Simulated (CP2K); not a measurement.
# PBE0/TZV2P-MOLOPT-PBE0-GTH (core potential) run of CBr2F2 (dibromodifluoromethane)

Aim: the energy change on altering one bond length of CBr2F2 (dibromodifluoromethane) at PBE0/TZV2P-MOLOPT-PBE0-GTH (core potential), from 2 runs. 

The calculation is run with CP2K 2026.2.

**The experiment to reproduce.**

NIST CCCBDB quotes, for the gas: dipole moment 0.66 D.

The runs below are set against these values where they give the same quantity.

### Step 1. The system as given

CBr2F2 has 5 atoms, charge 0, and is taken as a singlet. As SMILES, `FC(F)(Br)Br`. The shape is that of a PBE0-D4/def2-TZVP optimisation.

Bond lengths: F1–C2 1.324 Å, C2–F3 1.324 Å, C2–Br4 1.933 Å, C2–Br5 1.933 Å. Angles: F1–C2–F3 108.1°, F1–C2–Br4 109.2°, F1–C2–Br5 109.2°, F3–C2–Br4 109.2°, F3–C2–Br5 109.2°, Br4–C2–Br5 111.7°.

### Step 2. A single-point energy at PBE0/TZV2P-MOLOPT-PBE0-GTH (core potential)

File molecule.xyz:

```xyz
5

F     -0.970400    -0.113400     0.986300
C      0.004800    -0.087600     0.090900
F      0.914800    -0.981400     0.446600
Br    -0.709300    -0.561200    -1.642100
Br     0.810000     1.669900     0.077000
```

File mol.inp:

```
&GLOBAL
 PROJECT mol
 RUN_TYPE ENERGY
 PRINT_LEVEL MEDIUM
&END GLOBAL

&FORCE_EVAL
 METHOD Quickstep
 &DFT
  BASIS_SET_FILE_NAME BASIS_MOLOPT_UZH
  BASIS_SET_FILE_NAME BASIS_ADMM_UZH
  POTENTIAL_FILE_NAME POTENTIAL_UZH
  CHARGE 0
  MULTIPLICITY 1
  ! Quickstep
  &QS
   METHOD GPW
   EPS_DEFAULT 1.0E-10
  &END QS
  &MGRID
   CUTOFF 400
   REL_CUTOFF 50
   NGRIDS 4
  &END MGRID
  &POISSON
   PERIODIC NONE
   POISSON_SOLVER MULTIPOLE
  &END POISSON
  &SCF
   SCF_GUESS ATOMIC
   EPS_SCF 1.0E-06
   MAX_SCF 80
   ADDED_MOS 10
   &DIAGONALIZATION
    ALGORITHM STANDARD
   &END DIAGONALIZATION
   &MIXING
    METHOD DIRECT_P_MIXING
    ALPHA 0.4
   &END MIXING
  &END SCF
  ! exchange and correlation
  &XC
   &XC_FUNCTIONAL
    &PBE
     SCALE_X 0.75
     SCALE_C 1.0
    &END PBE
   &END XC_FUNCTIONAL
   ! exact exchange
   &HF
    FRACTION 0.25
    &SCREENING
     EPS_SCHWARZ 1.0E-09
     SCREEN_ON_INITIAL_P F
    &END SCREENING
    &INTERACTION_POTENTIAL
     POTENTIAL_TYPE COULOMB
    &END INTERACTION_POTENTIAL
    &MEMORY
     MAX_MEMORY 1050
    &END MEMORY
   &END HF
  &END XC
  &AUXILIARY_DENSITY_MATRIX_METHOD
   ADMM_TYPE ADMMS
   EXCH_CORRECTION_FUNC PBEX
  &END AUXILIARY_DENSITY_MATRIX_METHOD
  &PRINT
   &MOMENTS
    PERIODIC F
    REFERENCE COM
    MAX_MOMENT 1
   &END MOMENTS
   &MO ON
    ENERGIES T
    OCCUPATION_NUMBERS T
    NDIGITS 6
    &EACH
     QS_SCF 0
    &END EACH
    ADD_LAST NUMERIC
   &END MO
   &HIRSHFELD OFF
   &END HIRSHFELD
  &END PRINT
 &END DFT
 ! structure
 &SUBSYS
  &CELL
   ABC [angstrom] 8.9 9.7 9.6
   PERIODIC NONE
  &END CELL
  &TOPOLOGY
   COORD_FILE_NAME molecule.xyz
   COORD_FILE_FORMAT XYZ
   &CENTER_COORDINATES
   &END CENTER_COORDINATES
  &END TOPOLOGY
  &KIND F
   BASIS_SET ORB TZV2P-MOLOPT-PBE0-GTH-q7
   BASIS_SET AUX_FIT admm-tzp-q7
   POTENTIAL GTH-PBE0-q7
  &END KIND
  &KIND C
   BASIS_SET ORB TZV2P-MOLOPT-PBE0-GTH-q4
   BASIS_SET AUX_FIT admm-tzp-q4
   POTENTIAL GTH-PBE0-q4
  &END KIND
  &KIND Br
   BASIS_SET ORB TZV2P-MOLOPT-PBE0-GTH-q7
   BASIS_SET AUX_FIT admm-tzp-q7
   POTENTIAL GTH-PBE0-q7
  &END KIND
 &END SUBSYS
&END FORCE_EVAL
```

The run is started by

```sh
$ OMP_NUM_THREADS=1 cp2k.psmp mol.inp > mol.out
```

What it wrote:

```text
CP2K| version string:                                       CP2K version 2026.2
 CP2K| Input file name                                                   mol.inp

 GLOBAL| Basis set file name                                    BASIS_MOLOPT_UZH
 GLOBAL| Potential file name                                       POTENTIAL_UZH
 GLOBAL| Coordinate file name                                       molecule.xyz
 GLOBAL| Method name                                                        CP2K
 GLOBAL| Project name                                                        mol
 GLOBAL| Run type                                                         ENERGY
 GLOBAL| FFT library                                                       FFTW3
 GLOBAL| Diagonalization library                                       ScaLAPACK
 GLOBAL| Global print level                                               MEDIUM
 GLOBAL| Total number of message passing processes                             1
 GLOBAL| Number of threads for this process                                    1
 GLOBAL| CPU model name                                                  UNKNOWN

 CELL| Volume [angstrom^3]:                                           828.768000
 CELL| Vector a [angstrom]:       8.900     0.000     0.000   |a| =     8.900000
 CELL| Vector b [angstrom]:       0.000     9.700     0.000   |b| =     9.700000
 CELL| Vector c [angstrom]:       0.000     0.000     9.600   |c| =     9.600000
 CELL| Angle (b,c), alpha [degree]:                                    90.000000
 CELL| Angle (a,c), beta  [degree]:                                    90.000000
 CELL| Angle (a,b), gamma [degree]:                                    90.000000
 CELL| Numerically orthorhombic:                                             YES
 CELL| Periodicity                                                          NONE

 GENERATE|  Preliminary Number of Bonds generated:                             0
 GENERATE|  Achieved consistency in connectivity generation.

 PW_GRID| Information for grid number                                          1
 PW_GRID| Cutoff [a.u.]                                                     33.8
 PW_GRID| spherical cutoff:                                                   NO
 PW_GRID|   Bounds   1              0      49                Points:          50
 PW_GRID|   Bounds   2              0      49                Points:          50
 PW_GRID|   Bounds   3              0      49                Points:          50
 PW_GRID| Volume element (a.u.^3)  0.4474E-01     Volume (a.u.^3)      5592.8038
 PW_GRID| Grid span                                                    HALFSPACE

 DFT| Spin restricted Kohn-Sham (RKS) calculation                            RKS
 DFT| Multiplicity                                                             1
 DFT| Number of spin states                                                    1
 DFT| Charge                                                                   0
 DFT| Self-interaction correction (SIC)                                       NO
 DFT| Cutoffs: density                                              1.000000E-10
 DFT|          gradient                                             1.000000E-10
 DFT|          tau                                                  1.000000E-10
 DFT|          cutoff_smoothing_range                               0.000000E+00
 DFT| XC density smoothing                                                  NONE
 DFT| XC derivatives                                                          PW

 FUNCTIONAL| PBE:

 QS| Method:                                                                 GPW
 QS| Density plane wave grid type                        NON-SPHERICAL FULLSPACE
 QS| Number of grid levels:                                                    4
 QS| Density cutoff [a.u.]:                                                200.0
 QS| Multi grid cutoff [a.u.]: 1) grid level                               200.0
 QS|                           2) grid level                                66.7
 QS|                           3) grid level                                22.2
 QS|                           4) grid level                                 7.4
 QS| Grid level progression factor:                                          3.0
 QS| Relative density cutoff [a.u.]:                                        25.0
 QS| Interaction thresholds: eps_pgf_orb:                                1.0E-05
 QS|                         eps_filter_matrix:                          0.0E+00
 QS|                         eps_core_charge:                            1.0E-12
 QS|                         eps_rho_gspace:                             1.0E-10
 QS|                         eps_rho_rspace:                             1.0E-10
 QS|                         eps_gvg_rspace:                             1.0E-05
 QS|                         eps_ppl:                                    1.0E-02
 QS|                         eps_ppnl:                                   1.0E-07

 ADMM| Specific ADMM type specified                                        ADMMS
 ADMM| Density matrix purification method                                   NONE
 ADMM| Orbital projection with charge constrain
 ADMM| Use Merlot (2014) scaling model
 ADMM| eps_filter                                                0.000000000
 ADMM| Exchange functional in correction term                               PBEX

 ATOMIC KIND INFORMATION

  1. Atomic kind: F                                     Number of atoms:       2

     Orbital Basis Set                                  TZV2P-MOLOPT-PBE0-GTH-q7

[... 177 lines left out ...]
  Step     Update method      Time    Convergence         Total energy    Change
[... 1 line left out ...]
  Decoupling Energy:                                               0.0003370699
[... 2 lines left out ...]
  Decoupling Energy:                                               0.0004035743
[... 1 line left out ...]
  Decoupling Energy:                                               0.0002688592
[... 1 line left out ...]
  Decoupling Energy:                                               0.0001481952
[... 1 line left out ...]
  Decoupling Energy:                                               0.0001383779
[... 1 line left out ...]
  Decoupling Energy:                                               0.0001425638
[... 1 line left out ...]
  Decoupling Energy:                                               0.0001407985
[... 1 line left out ...]
  Decoupling Energy:                                               0.0001385599
[... 1 line left out ...]
  Decoupling Energy:                                               0.0001368096
[... 1 line left out ...]
  Decoupling Energy:                                               0.0001364375
[... 1 line left out ...]
  Decoupling Energy:                                               0.0001367452
[... 1 line left out ...]
  Decoupling Energy:                                               0.0001365941
[... 1 line left out ...]
  Decoupling Energy:                                               0.0001366241
[... 1 line left out ...]
  Decoupling Energy:                                               0.0001366136
[... 1 line left out ...]
  Decoupling Energy:                                               0.0001366169
[... 2 lines left out ...]
  *** SCF run converged in    15 steps ***

  Electronic density on regular grids:        -32.0000002363       -0.0000002363
  Core density on regular grids:               31.9999999974       -0.0000000026
  Total charge density on r-space grids:       -0.0000002389
  Total charge density g-space grids:          -0.0000002389

  Overlap energy of the core charge distribution:               0.00000002222713
  Self energy of the core charge distribution:               -200.98555095052862
  Core Hamiltonian energy:                                     52.90057582595764
  Hartree energy:                                              83.26581251751674
  Exchange-correlation energy:                                -12.46471564678693
  Hartree-Fock Exchange energy:                                -3.71278475840542

  Total energy:                                               -80.99666299001949

 MO| EIGENVALUES AND OCCUPATION NUMBERS
 MO|
 MO|  Index      Eigenvalue [a.u.]        Eigenvalue [eV]             Occupation
 MO|      1              -1.373448             -37.373416               2.000000
 MO|      2              -1.306555             -35.553161               2.000000
 MO|      3              -0.897129             -24.412119               2.000000
[... 22 lines of this table left out ...]
 MO|     26               0.326641               8.888342               0.000000
 MO| Sum:                                                              32.000000
 MO| E(Fermi):           -0.314624 a.u.         -8.561368 eV
 MO| Band gap:            0.253771 a.u.          6.905456 eV

 !-----------------------------------------------------------------------------!
                     Mulliken Population Analysis

 #  Atom  Element  Kind  Atomic population                           Net charge
       1     F        1          7.127725                             -0.127725
       2     C        2          3.657590                              0.342410
       3     F        1          7.128034                             -0.128034
       4     Br       3          7.043591                             -0.043591
       5     Br       3          7.043060                             -0.043060
 # Total charge                             32.000000                  0.000000

 !-----------------------------------------------------------------------------!

 ELECTRIC/MAGNETIC MOMENTS
  Reference Point [Bohr]              8.52529131      9.11571635      8.81899881
  Charges
    Electronic=    -32.00000000    Core=    32.00000000    Total=     0.00000000
  Dipoles are based on the traditional operator.
  Dipole moment [Debye]
    X=  0.1984758E-01 Y=  0.2794205E+00 Z= -0.3678738E+00  Total=      0.4623861

 ENERGY| Total FORCE_EVAL ( QS ) energy [hartree]            -80.996662990019487

 MEMORY| Estimated peak process memory [MiB]                                 830

 -------------------------------------------------------------------------------
 ----                             MULTIGRID INFO                            ----
 -------------------------------------------------------------------------------
 count for grid        1:          31994          cutoff [a.u.]          200.00
 count for grid        2:          22589          cutoff [a.u.]           66.67
 count for grid        3:          11581          cutoff [a.u.]           22.22
 count for grid        4:           2148          cutoff [a.u.]            7.41
 total gridlevel count  :          68312

 -------------------------------------------------------------------------------
 -                                                                             -
 -                                T I M I N G                                  -
 -                                                                             -
 -------------------------------------------------------------------------------
 SUBROUTINE                       CALLS  ASD         SELF TIME        TOTAL TIME
                                MAXIMUM       AVERAGE  MAXIMUM  AVERAGE  MAXIMUM
 CP2K                                 1  1.0    0.057    0.057   26.363   26.363
 qs_energies                          1  2.0    0.000    0.000   25.801   25.801
 scf_env_do_scf                       1  3.0    0.000    0.000   25.553   25.553
 scf_env_do_scf_inner_loop           15  4.0    0.002    0.002   25.553   25.553
 qs_ks_update_qs_env                 15  5.0    0.000    0.000   23.886   23.886
 rebuild_ks_matrix                   15  6.0    0.000    0.000   23.885   23.885
 qs_ks_build_kohn_sham_matrix        15  7.0    0.002    0.002   23.885   23.885
 qs_vxc_create                       30  8.0    0.001    0.001   16.317   16.317
 xc_vxc_pw_create                    30  9.0    0.219    0.219   16.316   16.316
 fft_wrap_pw1pw2                    501 10.8    0.013    0.013   11.365   11.365
 xc_rho_set_and_dset_create          30 10.0    0.143    0.143   10.942   10.942
 fft_wrap_pw1pw2_200                318 12.2    0.131    0.131   10.888   10.888
 xc_functional_eval                  30 11.0    0.000    0.000    7.937    7.937
 pbe_lda_eval                        30 12.0    7.937    7.937    7.937    7.937
 xc_pw_derive                       180 11.0    0.002    0.002    6.908    6.908
 -------------------------------------------------------------------------------

 -------------------------------------------------------------------------------
```

It took 27 s on 1 thread of Arm Neoverse V2, shared host; peak memory 0.81 GiB.

(Part 1 of 2 ends here.)
